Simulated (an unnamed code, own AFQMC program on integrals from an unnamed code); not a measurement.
# GeHO (doublet): AFQMC on the coupled-cluster ladder at angle O2–Ge1–H3 = 180.0°, cc-pVDZ

Aim: compute GeHO (doublet) with auxiliary-field quantum Monte Carlo on the same integrals as coupled cluster, and set the energies side by side.

Computed with the unnamed code, Gaussian basis, and an in-house AFQMC program on its integrals; all values are calculated. Level: cc-pVDZ, frozen cores.

Plan: PBE (unrestricted); r2SCAN (unrestricted); PBE0 (unrestricted); B3LYP (unrestricted); wB97M-V (unrestricted); B2PLYP (unrestricted); CCSD(T) on UHF; CCSDT(Q) on UHF; Phaseless AFQMC, CISD trial on UHF; Free-projection AFQMC, CISD trial on UHF; CCSD(T) on ROHF; CCSDT(Q) on ROHF; Phaseless AFQMC, CISD trial on ROHF; Phaseless AFQMC, single-determinant trial on ROHF; Free-projection AFQMC, CISD trial on ROHF.

11 further runs of the same task are left out: 3 that didn't finish, 8 set aside as unsound or not needed.

## (1) The system

The geometry derives from a PBE0/def2-TZVP stationary point (not a proven minimum). One angle is set to the value named; bond lengths are kept. No spin-orbit coupling is included. The filled d shell of Ge may be among the frozen orbitals whatever the setting's name suggests; the logs give the count.

3 atoms, charge 0, spin multiplicity 2.

Atoms are counted from 1 here; the program's logs count them from 0.

Bond lengths: Ge1–O2 1.651 Å, Ge1–H3 1.599 Å. Angles: O2–Ge1–H3 180.0°.

## (2) PBE (unrestricted)

in.yaml

```yaml
crystal:
  periodic: [false, false, false]
  atoms:
    - {symbol: Ge, position_ang: [0.000000, 0.000000, -0.017513]}
    - {symbol: O, position_ang: [0.000000, 0.000000, 1.633899]}
    - {symbol: H, position_ang: [0.000000, 0.000000, -1.616387]}
basis:
  gaussian: {orbitals: cc-pVDZ}
magnetization: {spin_polarized: true, initial_magnetization: 1}
hamiltonian: {xc: {name: PBE}}
output: {orbitals: {seedname: orbitals}}
```

Command:

```console
$ dft run in.yaml --threads 1 --pin off --events-out ev --progress --plain --max-ram 1382MiB
```

Log:

```text
Functional definition: PBE
  name "PBE"
  cite "Perdew, Burke & Ernzerhof, Phys. Rev. Lett. 77, 3865 (1996) doi:10.1103/PhysRevLett.77.3865"
  parent pbe
  parameter kappa = 0.804
  parameter beta = 0.06672455060314922
  exchange = pbe_x(kappa = kappa, mu = beta*pi^2/3)
  correlation = pbe_c(beta = beta)
568 factors; their error is unknown
mean field evaluation 1: about -58556.3154 eV, gradient 5.0e1 eV
mean field evaluation 2: about -58400.6399 eV, gradient 1.4e2 eV
mean field evaluation 4: about -58561.9064 eV, gradient 3.0e1 eV
mean field evaluation 8: about -58566.9725 eV, gradient 3.0e-1 eV
mean field evaluation 16: about -58566.9583 eV, gradient 1.4e-3 eV
mean field evaluation 32: about -58566.4885 eV, gradient 5.1e-6 eV
mean field -58566.95827912 eV, -2152.2960186477 hartree, gradient 9.2e-6 eV, S^2 0.755558; 4 other end points of the search recorded, 0 dependent functions left out
reference -58566.95830500 eV, -2152.2960195985 hartree; 21, 20 occupied and 25, 26 virtual orbitals, 568 factors
Total energy: -58566.95830500 eV, -2152.2960195985 hartree
```

Run time: 2.3 s. Hardware: 1 thread of Arm Neoverse V2, shared host.

From the report: ⟨S²⟩ of the determinant 0.756 (pure doublet: 0.75).

## (3) r2SCAN (unrestricted)

in.yaml, as its differences from that of step 2:

```diff
@@ -9,3 +9,2 @@
 magnetization: {spin_polarized: true, initial_magnetization: 1}
-hamiltonian: {xc: {name: PBE}}
-output: {orbitals: {seedname: orbitals}}
+hamiltonian: {xc: {name: r2SCAN}}
```

Same command.

Log, shortened:

```text
Functional definition: r2SCAN
  name "r2SCAN"
  cite "Furness, Kaplan, Ning, Perdew & Sun, J. Phys. Chem. Lett. 11, 8208 (2020) doi:10.1021/acs.jpclett.0c02405"
  cite "Furness, Kaplan, Ning, Perdew & Sun, J. Phys. Chem. Lett. 11, 9248 (2020) doi:10.1021/acs.jpclett.0c03077"
  parent r2scan
[...]
568 factors; their error is unknown
[...]
mean field -58576.10409011 eV, -2152.6321210021 hartree, gradient 4.9e-6 eV, S^2 0.769846; 4 other end points of the search recorded, 0 dependent functions left out
reference -58576.10409842 eV, -2152.6321213077 hartree; 21, 20 occupied and 25, 26 virtual orbitals, 568 factors
Total energy: -58576.10409842 eV, -2152.6321213077 hartree
```

Run time: 9.5 s. Hardware: 1 thread of Arm Neoverse V2, shared host.

From the report: ⟨S²⟩ of the determinant 0.770 (pure doublet: 0.75).

## (4) PBE0 (unrestricted)

in.yaml, as its differences from that of step 3:

```diff
@@ -9,2 +9,3 @@
 magnetization: {spin_polarized: true, initial_magnetization: 1}
-hamiltonian: {xc: {name: r2SCAN}}
+hamiltonian: {xc: {name: PBE0}}
+output: {orbitals: {seedname: orbitals}}
```

Launched as before.

Log, shortened:

```text
Functional definition: PBE0
  name "PBE0"
  cite "Adamo & Barone, J. Chem. Phys. 110, 6158 (1999) doi:10.1063/1.478522"
  cite "Perdew, Burke & Ernzerhof, Phys. Rev. Lett. 77, 3865 (1996) doi:10.1103/PhysRevLett.77.3865"
  parent pbe
[...]
502 factors; integrals over basis functions are off by at most 1.1e-3 eV
[...]
mean field -58567.90273484 eV, -2152.3307267550 hartree, gradient 1.0e-5 eV, S^2 0.764223; 1 other end points of the search recorded, 0 dependent functions left out
reference -58567.90275473 eV, -2152.3307274862 hartree; 21, 20 occupied and 25, 26 virtual orbitals, 502 factors
Total energy: -58567.90275473 eV, -2152.3307274862 hartree
```

It took 1.9 s on 1 thread of Arm Neoverse V2, shared host.

From the report: ⟨S²⟩ of the determinant 0.764 (pure doublet: 0.75).

## (5) B3LYP (unrestricted)

in.yaml, as its differences from that of step 4:

```diff
@@ -9,3 +9,2 @@
 magnetization: {spin_polarized: true, initial_magnetization: 1}
-hamiltonian: {xc: {name: PBE0}}
-output: {orbitals: {seedname: orbitals}}
+hamiltonian: {xc: {name: B3LYP}}
```

Same command.

Log, shortened:

```text
Functional definition: B3LYP
  name "B3LYP"
  cite "Stephens, Devlin, Chabalowski & Frisch, J. Phys. Chem. 98, 11623 (1994) doi:10.1021/j100096a001"
  cite "Becke, Phys. Rev. A 38, 3098 (1988) doi:10.1103/PhysRevA.38.3098"
  cite "Lee, Yang & Parr, Phys. Rev. B 37, 785 (1988) doi:10.1103/PhysRevB.37.785"
  cite "Vosko, Wilk & Nusair, Can. J. Phys. 58, 1200 (1980) doi:10.1139/p80-159"
[...]
502 factors; integrals over basis functions are off by at most 1.1e-3 eV
[...]
mean field -58578.64411872 eV, -2152.7254653319 hartree, gradient 1.3e-5 eV, S^2 0.757250; 1 other end points of the search recorded, 0 dependent functions left out
reference -58578.64429189 eV, -2152.7254716957 hartree; 21, 20 occupied and 25, 26 virtual orbitals, 502 factors
Total energy: -58578.64429189 eV, -2152.7254716957 hartree
```

Wall time 1.8 s (1 thread of Arm Neoverse V2, shared host).

From the report: ⟨S²⟩ of the determinant 0.757 (pure doublet: 0.75).

## (6) wB97M-V (unrestricted)

in.yaml, as its differences from that of step 5:

```diff
@@ -9,2 +9,3 @@
 magnetization: {spin_polarized: true, initial_magnetization: 1}
-hamiltonian: {xc: {name: B3LYP}}
+hamiltonian: {xc: {name: wB97M-V}}
+output: {orbitals: {seedname: orbitals}}
```

Launched as before.

Log, shortened:

```text
Functional definition: wB97M-V
  name "wB97M-V"
  cite "Mardirossian & Head-Gordon, J. Chem. Phys. 144, 214110 (2016) doi:10.1063/1.4952647"
  cite "Becke, J. Chem. Phys. 107, 8554 (1997) doi:10.1063/1.475007"
  cite "Vydrov & Van Voorhis, J. Chem. Phys. 133, 244103 (2010) doi:10.1063/1.3521275"
  # Of w^i u^j: cxij and so on, Table III.
[...]
  gx(w, u) = 1 - cx + cx01*u + cx10*w
  gss(w, u) = css00 + css04*u^4 + css10*w + css20*w^2 + css43*w^4*u^3
  gos(w, u) = cos00 + cos10*w + (cos20 + cos21*u)*w^2 + (cos60 + cos61*u)*w^6
[...]
      + integral(e_c_pw_mod_opposite_spin*gos(b97_w_opposite, b97_u_opposite)) + vv10(b, c)
502 factors; integrals over basis functions are off by at most 1.1e-3 eV
127 factors; integrals over basis functions are off by at most 4.6e-6 eV
[...]
mean field -58573.44187117 eV, -2152.5342862608 hartree, gradient 6.6e-6 eV, S^2 0.758320; 1 other end points of the search recorded, 0 dependent functions left out
reference -58573.44190043 eV, -2152.5342873358 hartree; 21, 20 occupied and 25, 26 virtual orbitals, 502 factors
Total energy: -58573.44190043 eV, -2152.5342873358 hartree
```

Run time: 8 s. Hardware: 1 thread of Arm Neoverse V2, shared host.

From the report: ⟨S²⟩ of the determinant 0.758 (pure doublet: 0.75).

## (7) B2PLYP (unrestricted)

in.yaml, as its differences from that of step 6:

```diff
@@ -9,3 +9,3 @@
 magnetization: {spin_polarized: true, initial_magnetization: 1}
-hamiltonian: {xc: {name: wB97M-V}}
-output: {orbitals: {seedname: orbitals}}
+hamiltonian: {xc: {name: B2PLYP}}
+correlation: {electrons: outside_noble_gas}
```

Same command.

Log, shortened:

```text
Functional definition: B2PLYP
  name "B2PLYP"
  cite "Grimme, J. Chem. Phys. 124, 034108 (2006) doi:10.1063/1.2148954"
  cite "Becke, Phys. Rev. A 38, 3098 (1988) doi:10.1103/PhysRevA.38.3098"
  cite "Lee, Yang & Parr, Phys. Rev. B 37, 785 (1988) doi:10.1103/PhysRevB.37.785"
[...]
502 factors; integrals over basis functions are off by at most 1.1e-3 eV
[...]
mean field -58561.56490077 eV, -2152.0978156489 hartree, gradient 2.4e-6 eV, S^2 0.779466; 4 other end points of the search recorded, 0 dependent functions left out
15 core orbitals not correlated: weight in the atoms' cores, before any rotation towards them, 0.986 or more for the frozen orbitals, at most 0.013 for the correlated occupied ones
reference -58561.56501200 eV, -2152.0978197365 hartree; 6, 5 occupied and 25, 26 virtual orbitals, 502 factors
second order -10.85171694 eV of doubles, -0.00000000 eV of singles
Total energy: -58564.49497557 eV, -2152.2054939118 hartree
```

Wall time 2.6 s (1 thread of Arm Neoverse V2, shared host).

From the report: ⟨S²⟩ of the determinant 0.779 (pure doublet: 0.75).

## (8) CCSD(T) on UHF

in.yaml, as its differences from that of step 7:

```diff
@@ -9,3 +9,2 @@
 magnetization: {spin_polarized: true, initial_magnetization: 1}
-hamiltonian: {xc: {name: B2PLYP}}
-correlation: {electrons: outside_noble_gas}
+correlation: {method: ccsd_t, electrons: outside_noble_gas, hamiltonian_folder: ham}
```

Launched as before.

Log, shortened:

```text
Functional definition: HF
  name "HF"
  cite "Fock, Z. Phys. 61, 126 (1930) doi:10.1007/BF01340294"
  parent pbe
[...]
502 factors; integrals over basis functions are off by at most 1.1e-3 eV
[...]
mean field -58521.90398095 eV, -2150.6403037288 hartree, gradient 9.3e-6 eV, S^2 1.322355; 26 other end points of the search recorded, 0 dependent functions left out
determinant -58521.90398095 eV, -2150.6403037288 hartree, with singles and doubles -58529.82040646 eV, -2150.9312270001 hartree
determinant -58521.83954727 eV, -2150.6379358345 hartree, with singles and doubles -58529.85379996 eV, -2150.9324541887 hartree
determinant -58521.51496203 eV, -2150.6260075472 hartree, with singles and doubles -58529.42808074 eV, -2150.9168092958 hartree
determinant -58519.86131316 eV, -2150.5652370721 hartree, with singles and doubles -58525.96425332 eV, -2150.7895159862 hartree
[...]
determinant -58521.90398095 eV, -2150.6403037288 hartree, with singles and doubles -58529.87791910 eV, -2150.9333405507 hartree
determinant -58521.83954727 eV, -2150.6379358345 hartree, with singles and doubles -58529.86090938 eV, -2150.9327154552 hartree
determinant -58521.51496203 eV, -2150.6260075472 hartree, with singles and doubles -58529.43500070 eV, -2150.9170635998 hartree
15 core orbitals not correlated: weight in the atoms' cores, before any rotation towards them, 0.985 or more for the frozen orbitals, at most 0.013 for the correlated occupied ones
reference -58521.83954727 eV, -2150.6379358345 hartree; 6, 5 occupied and 25, 26 virtual orbitals, 502 factors
second order -7.49597620 eV of doubles, -0.00000000 eV of singles
cycle   1  -8.02136274 eV  change   -6.2e-7 eV  update   1.9e-6
perturbative correction -0.36739708 eV, -0.0135015938 hartree
WARN: the results are in doubt because among natural orbitals full CI differs from the method by -0.100 eV
Total energy: -58530.22830709 eV, -2150.9462170718 hartree
In doubt: among natural orbitals full CI differs from the method by -0.100 eV
```

Wall time 27 s (1 thread of Arm Neoverse V2, shared host).

From the report: ⟨S²⟩ of the determinant 1.164 (pure doublet: 0.75); correlation -8.3888 eV; T1 0.067; largest double amplitude 0.09. Mind the lines of doubt at the end of the log.

This run also writes the integrals to the folder ham.

## (9) CCSDT(Q) on UHF

in.yaml, as its differences from that of step 8:

```diff
@@ -9,2 +9,2 @@
 magnetization: {spin_polarized: true, initial_magnetization: 1}
-correlation: {method: ccsd_t, electrons: outside_noble_gas, hamiltonian_folder: ham}
+correlation: {method: ccsdt_q, electrons: outside_noble_gas}
```

Launched as before.

Log, shortened:

```text
Functional definition: HF
  name "HF"
  cite "Fock, Z. Phys. 61, 126 (1930) doi:10.1007/BF01340294"
  parent pbe
[...]
843 factors; integrals over basis functions are off by at most 1.1e-7 eV
[...]
mean field -58521.90417117 eV, -2150.6403107190 hartree, gradient 3.0e-6 eV, S^2 1.322353; 25 other end points of the search recorded, 0 dependent functions left out
determinant -58521.90417117 eV, -2150.6403107190 hartree, with singles and doubles -58529.82059717 eV, -2150.9312340088 hartree
determinant -58521.83973824 eV, -2150.6379428527 hartree, with singles and doubles -58529.85399440 eV, -2150.9324613341 hartree
determinant -58521.51515299 eV, -2150.6260145649 hartree, with singles and doubles -58529.42827348 eV, -2150.9168163790 hartree
determinant -58519.86151340 eV, -2150.5652444308 hartree, with singles and doubles -58525.96445763 eV, -2150.7895234944 hartree
[...]
determinant -58521.90417117 eV, -2150.6403107190 hartree, with singles and doubles -58529.87811110 eV, -2150.9333476067 hartree
determinant -58521.83973824 eV, -2150.6379428527 hartree, with singles and doubles -58529.86110160 eV, -2150.9327225189 hartree
determinant -58521.51515299 eV, -2150.6260145649 hartree, with singles and doubles -58529.43519329 eV, -2150.9170706773 hartree
15 core orbitals not correlated: weight in the atoms' cores, before any rotation towards them, 0.985 or more for the frozen orbitals, at most 0.013 for the correlated occupied ones
reference -58521.83973824 eV, -2150.6379428527 hartree; 6, 5 occupied and 25, 26 virtual orbitals, 843 factors
second order -7.49599549 eV of doubles, -0.00000000 eV of singles
cycle   1  -7.21148720 eV  change    2.8e-1 eV  update   1.5e-1
[...]
cycle  26  -8.49853773 eV  change   -6.8e-7 eV  update   2.6e-7
perturbative correction -0.08404535 eV, -0.0030886097 hartree
Total energy: -58530.42232132 eV, -2150.9533469635 hartree
```

Run time: 42 s. Hardware: 1 thread of Arm Neoverse V2, shared host.

From the report: ⟨S²⟩ of the determinant 1.164 (pure doublet: 0.75); correlation -8.5826 eV; T1 0.079; largest double amplitude 0.12.

## (10) Phaseless AFQMC, CISD trial on UHF

It reads the integrals that the CCSD(T) run on this determinant wrote.

Command:

```console
$ afqmc ham --method phaseless --trial cisd --walkers 60 --populations 1 --least-time 40 --time-step 0.005 --steps-per-block 50 --equilibration-blocks 28 --max-blocks 300 --target-error 0.0004 --factor-cut 1e-05 --start spin_pure --seed 8455 --release-times 0.24,0.51,0.99,1.62,2.4 --release-step 0.03 --release-every 4 --taylor-order 6
```

Log:

```text
orbitals 31  electrons 6 5  factors 230 of 502
reference energy -2150.63793583 Eh
CCSD correlation -0.29477960 Eh in 17 cycles, weight of the determinant in the CISD state 0.7900
energy of the start -2150.905317 Eh
 block  time / (1/Eh)  mean weight  energy / Eh
     1     0.250  0.9990  -2150.919878
     2     0.500  0.9981  -2150.932468
     3     0.750  1.0018  -2150.946745
     4     1.000  0.9990  -2150.949563
     5     1.250  1.0008  -2150.943279
     6     1.500  1.0009  -2150.946573
     7     1.750  0.9971  -2150.941136
     8     2.000  1.0001  -2150.934987
     9     2.250  0.9975  -2150.933826
    10     2.500  1.0008  -2150.938858
    17     4.250  1.0004  -2150.955835
    25     6.250  0.9991  -2150.936225
    33     8.250  0.9996  -2150.966614
    41    10.250  0.9987  -2150.953554
    49    12.250  1.0009  -2150.978309
    57    14.250  0.9992  -2150.956941
    65    16.250  1.0003  -2150.947576
    73    18.250  0.9986  -2150.932337
    81    20.250  0.9987  -2150.937674
    89    22.250  0.9982  -2150.938571
    97    24.250  1.0036  -2150.938040
   105    26.250  0.9993  -2150.948129
   113    28.250  1.0000  -2150.956164
   121    30.250  0.9995  -2150.945934
   129    32.250  1.0000  -2150.951016
   137    34.250  0.9997  -2150.936310
   145    36.250  0.9987  -2150.963187
   153    38.250  1.0008  -2151.004534
   161    40.250  1.0001  -2150.936971
   169    42.250  1.0010  -2150.951646
   177    44.250  1.0026  -2150.954751
   185    46.250  0.9988  -2150.944027
   193    48.250  0.9962  -2150.950525
   201    50.250  1.0012  -2150.931229
   209    52.250  0.9988  -2150.941108
   217    54.250  0.9993  -2150.949092
   225    56.250  0.9990  -2150.933822
   233    58.250  1.0012  -2150.949566
   241    60.250  0.9991  -2150.938834
   249    62.250  0.9989  -2150.942670
   257    64.250  0.9967  -2150.971671
   265    66.250  0.9990  -2150.955951
   273    68.250  0.9986  -2150.942933
   281    70.250  0.9995  -2150.960369
   289    72.250  1.0043  -2150.939209
   297    74.250  1.0005  -2150.939991
   305    76.250  0.9998  -2150.948003
   313    78.250  1.0034  -2150.960433
   321    80.250  0.9999  -2150.951259
blocks merged  error / Eh  count
     1  0.000718  300
     2  0.000894  150
     4  0.001046  75
     8  0.001132  37
    16  0.001144  18
    32  0.001203  9
released: time / (1/Eh)  energy / Eh  error  mean overlap
  0.24  -2150.949312  0.001091  1.0069
  0.51  -2150.948986  0.001190  1.0195
  0.99  -2150.949104  0.001364  1.0167
  1.62  -2150.951810  0.001308  1.0057
  2.40  -2150.948790  0.001232  1.0359
energy -2150.948479 +/- 0.001144 Eh
```

Energy -58530.2899 ± 0.0311 eV. Caveats: constraint bias not in the error; error above the target; large difference.

## (11) Free-projection AFQMC, CISD trial on UHF

It reads the integrals that the CCSD(T) run on this determinant wrote.

Command:

```console
$ afqmc ham --method free --trial cisd --walkers 60 --time-step 0.03 --max-blocks 80 --target-error 0.0004 --factor-cut 1e-05 --seed 1538 --times 0,0.21,0.42,0.81,1.2,1.8,2.4,3 --taylor-order 8
```

Log:

```text
orbitals 31  electrons 6 5  factors 230 of 502
reference energy -2150.63793583 Eh
CCSD correlation -0.29477960 Eh in 17 cycles, weight of the determinant in the CISD state 0.7900
repeat  energy at the last time / Eh  error
    10  -2150.949166  0.004035
    20  -2150.948458  0.002160
    30  -2150.951147  0.001903
    40  -2150.950967  0.001507
    50  -2150.952608  0.001514
    60  -2150.953084  0.001391
    70  -2150.952852  0.001387
    80  -2150.952343  0.001273
time / (1/Eh)  energy / Eh  error  mean overlap
  0.00  -2150.931902  0.000525  1.2653
  0.21  -2150.940011  0.000617  1.2609
  0.42  -2150.942766  0.000715  1.2714
  0.81  -2150.945949  0.000697  1.2805
  1.20  -2150.947527  0.000756  1.2979
  1.80  -2150.948097  0.001119  1.3251
  2.40  -2150.948596  0.001165  1.3482
  3.00  -2150.952343  0.001273  1.2970
energy -2150.952343 +/- 0.001273 Eh
```

Energy -58530.3950 ± 0.0347 eV. The run doesn't count as converged. Caveats: remainder of the start not in the error; start not forgotten; start is not spin pure; error above the target; large difference.

## (12) CCSD(T) on ROHF

in.yaml, as its differences from that of step 9:

```diff
@@ -8,3 +8,3 @@
   gaussian: {orbitals: cc-pVDZ}
-magnetization: {spin_polarized: true, initial_magnetization: 1}
-correlation: {method: ccsdt_q, electrons: outside_noble_gas}
+magnetization: {spin_polarized: false, initial_magnetization: 1}
+correlation: {method: ccsd_t, electrons: outside_noble_gas, hamiltonian_folder: ham}
```

Command:

```console
$ dft run in.yaml --threads 1 --pin off --events-out ev --progress --plain --max-ram 1382MiB
```

Log, shortened:

```text
Functional definition: HF
  name "HF"
  cite "Fock, Z. Phys. 61, 126 (1930) doi:10.1007/BF01340294"
  parent pbe
[...]
502 factors; integrals over basis functions are off by at most 1.1e-3 eV
[...]
mean field -58521.53996044 eV, -2150.6269262216 hartree, gradient 4.0e-6 eV, S^2 0.750000; 11 other end points of the search recorded, 0 dependent functions left out
[...]
determinant -58521.53996044 eV, -2150.6269262216 hartree, with singles and doubles -58529.67057397 eV, -2150.9257207579 hartree
determinant -58521.51003383 eV, -2150.6258264390 hartree, with singles and doubles -58529.85853847 eV, -2150.9326283256 hartree
determinant -58521.50499314 eV, -2150.6256411970 hartree, with singles and doubles -58529.83452594 eV, -2150.9317458814 hartree
determinant -58521.36768617 eV, -2150.6205952591 hartree, with singles and doubles -58529.42702970 eV, -2150.9167706708 hartree
[...]
determinant -58521.51003383 eV, -2150.6258264390 hartree, with singles and doubles -58529.85816188 eV, -2150.9326144863 hartree
determinant -58521.50499314 eV, -2150.6256411970 hartree, with singles and doubles -58529.85726673 eV, -2150.9325815901 hartree
determinant -58521.36768617 eV, -2150.6205952591 hartree, with singles and doubles -58529.42816581 eV, -2150.9168124223 hartree
unrestricted determinant -58521.90398095 eV, -2150.6403037288 hartree, S^2 1.3224
15 core orbitals not correlated: weight in the atoms' cores, before any rotation towards them, 0.990 or more for the frozen orbitals, at most 0.009 for the correlated occupied ones
reference -58521.51003383 eV, -2150.6258264390 hartree; 6, 5 occupied and 25, 26 virtual orbitals, 502 factors
second order -8.32118347 eV of doubles, -0.10735625 eV of singles
cycle   1  -8.34813114 eV  change   -3.1e-6 eV  update   3.3e-6
perturbative correction -0.45559657 eV, -0.0167428650 hartree
Total energy: -58530.31376154 eV, -2150.9493574650 hartree
```

Wall time 11 s (1 thread of Arm Neoverse V2, shared host).

From the report: correlation -8.8037 eV; T1 0.044; largest double amplitude 0.09.

This run also writes the integrals to the folder ham.

[end of part 1 of 2]
